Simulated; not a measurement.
# GeH5 (doublet): correlated methods under varied settings at distance Ge1–H5 along a hydrogen transfer = 1.625 Å

Aim: run GeH5 (doublet) at one geometry under a spread of methods and options, and see what each costs and gives.

Method: the settings change from run to run; program: unnamed code, Gaussian basis.

7 further runs of the same task are left out: 7 that didn't finish.

**1. The system**

The geometry derives from fragments relaxed apart (PBE0/def2-TZVP) and kept rigid, so it is no stationary point. A hydrogen atom is moved between rigid fragments. No spin-orbit coupling is included. 

6 atoms, charge 0, spin multiplicity 2.

Atoms are counted from 1 here; the program's logs count them from 0.

Bond lengths: Ge1–H2 1.534 Å, Ge1–H3 1.534 Å, Ge1–H4 1.534 Å, Ge1–H5 1.625 Å. Angles: H2–Ge1–H3 109.5°, H2–Ge1–H4 109.5°, H2–Ge1–H5 109.5°, H3–Ge1–H4 109.5°, H3–Ge1–H5 109.5°, H4–Ge1–H5 109.5°.

**2. BCCD(T) on ROHF/STO-3G**

in.yaml reads:

```yaml
crystal:
  periodic: [false, false, false]
  atoms:
    - {symbol: Ge, position_ang: [-0.034848, 0.000000, 0.000000]}
    - {symbol: H, position_ang: [-0.546298, 1.446599, 0.000000]}
    - {symbol: H, position_ang: [-0.546298, -0.723300, 1.252791]}
    - {symbol: H, position_ang: [-0.546298, -0.723299, -1.252792]}
    - {symbol: H, position_ang: [1.590152, 0.000000, 0.000000]}
    - {symbol: H, position_ang: [2.560152, 0.000000, 0.000000]}
basis:
  gaussian: {orbitals: STO-3G}
magnetization: {spin_polarized: false, initial_magnetization: 1}
correlation: {method: bccd_t, electrons: valence, diis_vectors: 2}
scf: {lower_state_search: light}
output: {forces: true}
```

Run with:

```bash
> dft run in.yaml --threads 1 --pin off --events-out ev --progress --plain --max-ram 2393MiB
```

Output, cut to the lines that bear on the results:

```text
Functional definition: HF
  name "HF"
  cite "Fock, Z. Phys. 61, 126 (1930) doi:10.1007/BF01340294"
  parent pbe
[...]
243 factors; integrals over basis functions are off by at most 2.6e-5 eV
[...]
mean field -55906.02385183 eV, -2054.5084820907 hartree, gradient 3.8e-6 eV, S^2 0.750000; 0 other end points of the search recorded, 0 dependent functions left out
9 core orbitals not correlated: weight in the atoms' cores, before any rotation towards them, 1.000 or more for the frozen orbitals, at most 0.000 for the correlated occupied ones
reference -55906.02385183 eV, -2054.5084820907 hartree; 10, 9 occupied and 4, 5 virtual orbitals, 243 factors
second order -1.30518286 eV of doubles, -0.10269766 eV of singles
cycle   1  -1.89903253 eV  change   -4.9e-1 eV  update   6.1e-2
[...]
cycle  14  -2.16610298 eV  change   -1.2e-6 eV  update   1.4e-6
perturbative correction -0.01405004 eV, -0.0005163293 hartree
[...]
Total energy: -55908.20400485 eV, -2054.5886012364 hartree
Atom 0 at    -0.034848     0.000000     0.000000 Å, force    -2.761765    -0.000000    -0.000000 eV/Å
Atom 1 at    -0.546298     1.446599     0.000000 Å, force     0.457396    -1.372771    -0.000000 eV/Å
Atom 2 at    -0.546298    -0.723300     1.252791 Å, force     0.457396     0.686386    -1.188855 eV/Å
Atom 3 at    -0.546298    -0.723299    -1.252792 Å, force     0.457396     0.686386     1.188855 eV/Å
Atom 4 at     1.590152     0.000000     0.000000 Å, force     1.301414    -0.000000    -0.000000 eV/Å
Atom 5 at     2.560152     0.000000     0.000000 Å, force     0.088163    -0.000000     0.000000 eV/Å
Dipole moment:     0.006016    -0.000000     0.000000 e Å
```

Run time: 0.78 s. Hardware: 1 thread of Intel Xeon Platinum 8375C at 2.90GHz, shared host.

From the report: correlation -2.1802 eV; largest double amplitude 0.09.

**3. CCSD on UHF/STO-3G**

in.yaml: that of step 2 with these lines changed.

```diff
@@ -11,5 +11,5 @@
   gaussian: {orbitals: STO-3G}
-magnetization: {spin_polarized: false, initial_magnetization: 1}
-correlation: {method: bccd_t, electrons: valence, diis_vectors: 2}
-scf: {lower_state_search: light}
+magnetization: {spin_polarized: true, initial_magnetization: 1}
+correlation: {method: ccsd, electrons: all}
+scf: {lower_state_search: off}
 output: {forces: true}
```

Same command.

Output, cut to the lines that bear on the results:

```text
Functional definition: HF
  name "HF"
  cite "Fock, Z. Phys. 61, 126 (1930) doi:10.1007/BF01340294"
  parent pbe
[...]
243 factors; integrals over basis functions are off by at most 2.6e-5 eV
[...]
mean field -55906.24045398 eV, -2054.5164420730 hartree, gradient 8.2e-7 eV, S^2 0.777009; 0 other end points of the search recorded, 0 dependent functions left out
reference -55906.24045398 eV, -2054.5164420730 hartree; 19, 18 occupied and 4, 5 virtual orbitals, 243 factors
second order -1.26774585 eV of doubles, -0.00000000 eV of singles
cycle   1  -1.68197507 eV  change   -4.1e-1 eV  update   5.8e-2
[...]
cycle  11  -1.98061497 eV  change    2.9e-7 eV  update   2.5e-6
[...]
Total energy: -55908.22106895 eV, -2054.5892283306 hartree
Atom 0 at    -0.034848     0.000000     0.000000 Å, force    -2.770498    -0.000000     0.000000 eV/Å
Atom 1 at    -0.546298     1.446599     0.000000 Å, force     0.463740    -1.392713     0.000000 eV/Å
Atom 2 at    -0.546298    -0.723300     1.252791 Å, force     0.463740     0.696356    -1.206125 eV/Å
Atom 3 at    -0.546298    -0.723299    -1.252792 Å, force     0.463740     0.696356     1.206125 eV/Å
Atom 4 at     1.590152     0.000000     0.000000 Å, force     1.293123     0.000000    -0.000000 eV/Å
Atom 5 at     2.560152     0.000000     0.000000 Å, force     0.086154    -0.000000    -0.000000 eV/Å
Dipole moment:     0.006235     0.000000    -0.000000 e Å
Checks for a lower state left out: starts, cluster_reference, orbital_swaps, neighbouring_geometries, increment
```

It took 1.5 s on 1 thread of Intel Xeon Platinum 8375C at 2.90GHz, shared host.

From the report: ⟨S²⟩ of the determinant 0.777 (pure doublet: 0.75); correlation -1.9806 eV; T1 0.005; largest double amplitude 0.09.

**4. NEVPT4(SD)(7,6)/STO-3G**

in.yaml: that of step 3 with these lines changed.

```diff
@@ -11,5 +11,3 @@
   gaussian: {orbitals: STO-3G}
-magnetization: {spin_polarized: true, initial_magnetization: 1}
-correlation: {method: ccsd, electrons: all}
-scf: {lower_state_search: off}
-output: {forces: true}
+magnetization: {spin_polarized: false, initial_magnetization: 1}
+correlation: {method: fic_nevpt4_sd, electrons: all, active_space: {window: {electrons: 7, orbitals: 6}}}
```

The command is unchanged.

Output, cut to the lines that bear on the results:

```text
Functional definition: HF
  name "HF"
  cite "Fock, Z. Phys. 61, 126 (1930) doi:10.1007/BF01340294"
  parent pbe
[...]
243 factors; integrals over basis functions are off by at most 2.6e-5 eV
[...]
mean field -55906.02385183 eV, -2054.5084820907 hartree, gradient 3.8e-6 eV, S^2 0.750000; 0 other end points of the search recorded, 0 dependent functions left out
reference -55906.02385183 eV, -2054.5084820907 hartree; 19, 18 occupied and 4, 5 virtual orbitals, 243 factors
state -55907.19411371 eV, -2054.5514884215 hartree
state -55907.19411371 eV, -2054.5514884215 hartree; corrected -55908.18906760 eV, -2054.5880523026 hartree
state -55906.89015734 eV, -2054.5403182309 hartree
state -55906.89015734 eV, -2054.5403182309 hartree; corrected -55908.18504229 eV, -2054.5879043752 hartree
state -55907.19411371 eV, -2054.5514884215 hartree; corrected -55908.18906760 eV, -2054.5880523026 hartree
[...]
Total energy: -55908.18906760 eV, -2054.5880523026 hartree
```

It took 1.7 s on 1 thread of Intel Xeon Platinum 8375C at 2.90GHz, shared host.

From the report: 300 determinants; active occupations 2.00, 1.98, 1.97, 1.00, 0.03, 0.02.

**5. HF/6-31G**

in.yaml: that of step 4 with these lines changed.

```diff
@@ -10,4 +10,5 @@
 basis:
-  gaussian: {orbitals: STO-3G}
-magnetization: {spin_polarized: false, initial_magnetization: 1}
-correlation: {method: fic_nevpt4_sd, electrons: all, active_space: {window: {electrons: 7, orbitals: 6}}}
+  gaussian: {orbitals: 6-31G}
+magnetization: {spin_polarized: true, initial_magnetization: 1}
+hamiltonian: {xc: hf}
+output: {orbitals: {seedname: orbitals}}
```

Launched as before.

Output:

```text
Functional definition: HF
  name "HF"
  cite "Fock, Z. Phys. 61, 126 (1930) doi:10.1007/BF01340294"
  parent pbe
  exchange = exact_x
  correlation = 0
410 factors; integrals over basis functions are off by at most 7.1e-4 eV
mean field evaluation 1: about -56538.9359 eV, gradient 7.2e0 eV
mean field evaluation 2: about -56538.9391 eV, gradient 7.2e0 eV
mean field evaluation 4: about -56539.5749 eV, gradient 1.7e0 eV
mean field evaluation 8: about -56539.6174 eV, gradient 2.4e-4 eV
mean field -56539.61714296 eV, -2077.7926060749 hartree, gradient 1.6e-5 eV, S^2 0.775325; 0 other end points of the search recorded, 0 dependent functions left out
reference -56539.61714296 eV, -2077.7926060749 hartree; 19, 18 occupied and 20, 21 virtual orbitals, 410 factors
Total energy: -56539.61714296 eV, -2077.7926060749 hartree
```

Wall time 0.45 s (1 thread of Intel Xeon Platinum 8375C at 2.90GHz, shared host).

From the report: ⟨S²⟩ of the determinant 0.775 (pure doublet: 0.75).

**6. MP2 on ROHF/cc-pVDZ**

in.yaml: that of step 5 with these lines changed.

```diff
@@ -10,5 +10,5 @@
 basis:
-  gaussian: {orbitals: 6-31G}
-magnetization: {spin_polarized: true, initial_magnetization: 1}
-hamiltonian: {xc: hf}
-output: {orbitals: {seedname: orbitals}}
+  gaussian: {orbitals: cc-pVDZ, fitting: {mean_field: def2-universal-jkfit}}
+magnetization: {spin_polarized: false, initial_magnetization: 1}
+correlation: {method: mp2, electrons: all}
+output: {forces: true}
```

Launched as before.

Output, cut to the lines that bear on the results:

```text
Functional definition: HF
  name "HF"
  cite "Fock, Z. Phys. 61, 126 (1930) doi:10.1007/BF01340294"
  parent pbe
[...]
356 factors; integrals over basis functions are off by at most 3.7e-1 eV
[...]
mean field -56548.34515110 eV, -2078.1133544579 hartree, gradient 9.6e-7 eV, S^2 0.750000; 0 other end points of the search recorded, 0 dependent functions left out
reference -56548.34515110 eV, -2078.1133544579 hartree; 19, 18 occupied and 33, 34 virtual orbitals, 356 factors
second order -4.29401731 eV of doubles, -0.09741584 eV of singles
[...]
Total energy: -56552.73658425 eV, -2078.2747366495 hartree
Atom 0 at    -0.034848     0.000000     0.000000 Å, force    -1.546344    -0.000000     0.000000 eV/Å
Atom 1 at    -0.546298     1.446599     0.000000 Å, force     0.032705     0.004259    -0.000000 eV/Å
Atom 2 at    -0.546298    -0.723300     1.252791 Å, force     0.032705    -0.002130     0.003689 eV/Å
Atom 3 at    -0.546298    -0.723299    -1.252792 Å, force     0.032705    -0.002130    -0.003689 eV/Å
Atom 4 at     1.590152     0.000000     0.000000 Å, force     1.340756    -0.000000    -0.000000 eV/Å
Atom 5 at     2.560152     0.000000     0.000000 Å, force     0.107473     0.000000     0.000000 eV/Å
Dipole moment:    -0.051560     0.000000     0.000000 e Å
```

Wall time 0.96 s (1 thread of Intel Xeon Platinum 8375C at 2.90GHz, shared host).

**7. CCSD(T) on UHF/6-31G***

in.yaml: that of step 6 with these lines changed.

```diff
@@ -10,5 +10,5 @@
 basis:
-  gaussian: {orbitals: cc-pVDZ, fitting: {mean_field: def2-universal-jkfit}}
-magnetization: {spin_polarized: false, initial_magnetization: 1}
-correlation: {method: mp2, electrons: all}
+  gaussian: {orbitals: "6-31G*"}
+magnetization: {spin_polarized: true, initial_magnetization: 1}
+correlation: {method: ccsd_t, electrons: valence}
 output: {forces: true}
```

Same command.

Output, cut to the lines that bear on the results:

```text
Functional definition: HF
  name "HF"
  cite "Fock, Z. Phys. 61, 126 (1930) doi:10.1007/BF01340294"
  parent pbe
[...]
470 factors; integrals over basis functions are off by at most 5.2e-4 eV
[...]
mean field -56541.30546908 eV, -2077.8546509154 hartree, gradient 6.6e-6 eV, S^2 0.774631; 0 other end points of the search recorded, 0 dependent functions left out
9 core orbitals not correlated: weight in the atoms' cores, before any rotation towards them, 1.000 or more for the frozen orbitals, at most 0.000 for the correlated occupied ones
reference -56541.30546908 eV, -2077.8546509154 hartree; 10, 9 occupied and 26, 27 virtual orbitals, 470 factors
second order -7.15645845 eV of doubles, -0.00000000 eV of singles
cycle   1  -7.09312746 eV  change    6.3e-2 eV  update   7.6e-2
[...]
cycle  11  -7.51081241 eV  change   -6.1e-7 eV  update   2.0e-6
perturbative correction -0.13801073 eV, -0.0050718008 hartree
[...]
Total energy: -56548.95429222 eV, -2078.1357399810 hartree
Atom 0 at    -0.034848     0.000000     0.000000 Å, force    -1.480175    -0.000000     0.000000 eV/Å
Atom 1 at    -0.546298     1.446599     0.000000 Å, force    -0.092205     0.325039    -0.000000 eV/Å
Atom 2 at    -0.546298    -0.723300     1.252791 Å, force    -0.092205    -0.162520     0.281492 eV/Å
Atom 3 at    -0.546298    -0.723299    -1.252792 Å, force    -0.092205    -0.162520    -0.281492 eV/Å
Atom 4 at     1.590152     0.000000     0.000000 Å, force     1.435164     0.000000    -0.000000 eV/Å
Atom 5 at     2.560152     0.000000     0.000000 Å, force     0.321627     0.000000    -0.000000 eV/Å
Dipole moment:    -0.036015    -0.000000     0.000000 e Å
```

Wall time 5.5 s (1 thread of Intel Xeon Platinum 8375C at 2.90GHz, shared host).

From the report: ⟨S²⟩ of the determinant 0.775 (pure doublet: 0.75); correlation -7.6488 eV; T1 0.014; largest double amplitude 0.05.

**8. NEVPT2(3,9)/6-31G***

in.yaml: that of step 7 with these lines changed.

```diff
@@ -11,4 +11,3 @@
   gaussian: {orbitals: "6-31G*"}
-magnetization: {spin_polarized: true, initial_magnetization: 1}
-correlation: {method: ccsd_t, electrons: valence}
-output: {forces: true}
+magnetization: {spin_polarized: false, initial_magnetization: 1}
+correlation: {method: sc_nevpt2, electrons: outside_noble_gas, active_space: {window: {electrons: 3, orbitals: 9}}}
```

Same command.

Output, cut to the lines that bear on the results:

```text
Functional definition: HF
  name "HF"
  cite "Fock, Z. Phys. 61, 126 (1930) doi:10.1007/BF01340294"
  parent pbe
[...]
470 factors; integrals over basis functions are off by at most 5.2e-4 eV
[...]
mean field -56541.11527438 eV, -2077.8476613892 hartree, gradient 7.1e-6 eV, S^2 0.750000; 0 other end points of the search recorded, 0 dependent functions left out
reference -56541.11527438 eV, -2077.8476613892 hartree; 19, 18 occupied and 26, 27 virtual orbitals, 470 factors
state -56542.01835157 eV, -2077.8808488636 hartree
state -56542.01835157 eV, -2077.8808488636 hartree; corrected -56543.87967829 eV, -2077.9492513589 hartree
state -56541.75354778 eV, -2077.8711175038 hartree
state -56541.75354778 eV, -2077.8711175038 hartree; corrected -56543.78054764 eV, -2077.9456083747 hartree
state -56542.01835157 eV, -2077.8808488636 hartree; corrected -56543.87967829 eV, -2077.9492513589 hartree
WARN: 1 active orbitals are nearly empty or full. The corrections depend on them more than the energy does, and are more stable in an active space without them
Total energy: -56543.87967829 eV, -2077.9492513589 hartree
```

Wall time 7.5 s (1 thread of Intel Xeon Platinum 8375C at 2.90GHz, shared host).

From the report: 232 determinants; active occupations 1.97, 1.00, 0.02, 0.00, 0.00, 0.00, 0.00, 0.00, 0.00. The report marks this result as in doubt.

**9. CASSCF(1,9)/6-31G**

in.yaml: that of step 8 with these lines changed.

```diff
@@ -10,4 +10,4 @@
 basis:
-  gaussian: {orbitals: "6-31G*"}
+  gaussian: {orbitals: 6-31G}
 magnetization: {spin_polarized: false, initial_magnetization: 1}
-correlation: {method: sc_nevpt2, electrons: outside_noble_gas, active_space: {window: {electrons: 3, orbitals: 9}}}
+correlation: {active_space: {window: {electrons: 1, orbitals: 9}, states: [{multiplicity: 2, weights: [0.5, 1, 0.5]}]}}
```

Same command.

Output:

```text
Functional definition: HF
  name "HF"
  cite "Fock, Z. Phys. 61, 126 (1930) doi:10.1007/BF01340294"
  parent pbe
  exchange = exact_x
  correlation = 0
722 factors; integrals over basis functions are off by at most 7.7e-8 eV
mean field evaluation 1: about -56538.8927 eV, gradient 8.7e0 eV
mean field evaluation 2: about -56538.9241 eV, gradient 8.7e0 eV
mean field evaluation 4: about -56539.4084 eV, gradient 1.5e0 eV
mean field evaluation 8: about -56539.4291 eV, gradient 2.4e-1 eV
mean field -56539.43157571 eV, -2077.7857866040 hartree, gradient 1.2e-6 eV, S^2 0.750000; 0 other end points of the search recorded, 0 dependent functions left out
reference -56539.43157571 eV, -2077.7857866040 hartree; 19, 18 occupied and 20, 21 virtual orbitals, 722 factors
state -56539.15325631 eV, -2077.7755585548 hartree
state -56533.31147725 eV, -2077.5608771341 hartree
state -56533.25985672 eV, -2077.5589801145 hartree
Total energy: -56534.75901688 eV, -2077.6140732344 hartree
```

Wall time 18 s (1 thread of Intel Xeon Platinum 8375C at 2.90GHz, shared host).

From the report: 9 determinants; active occupations (of the averaged states) 0.50, 0.25, 0.25, 0.00, 0.00, 0.00, 0.00, 0.00, 0.00.

**10. All runs side by side**

 † marks a result that the program doubts.

```tsv
level	correlated	functions	energy (eV)	time
BCCD(T) on ROHF/STO-3G	valence	23	-55908.2040	0.78 s
CCSD on UHF/STO-3G	all	23	-55908.2211	1.5 s
NEVPT4(SD)(7,6)/STO-3G	all	23	-55908.1891	1.7 s
HF/6-31G		39	-56539.6171	0.45 s
MP2 on ROHF/cc-pVDZ	all	52	-56552.7366	0.96 s
CCSD(T) on UHF/6-31G*	valence	45	-56548.9543	5.5 s
NEVPT2(3,9)/6-31G* †	outside noble gas	45	-56543.8797	7.5 s
CASSCF(1,9)/6-31G (mean of several states)		39	-56534.7590	18 s
```

**11. Results**

| quantity | value |
| --- | --- |
| runs | 8 |
| quickest | HF/6-31G, 0.45 s |
| slowest | CASSCF(1,9)/6-31G (mean of several states), 18 s |

Total energies in different bases, with other cores or another treatment of relativity can't be set against each other. CASSCF(1,9)/6-31G (mean of several states) took 39 times as long as HF/6-31G; the jobs differ in more than the method.
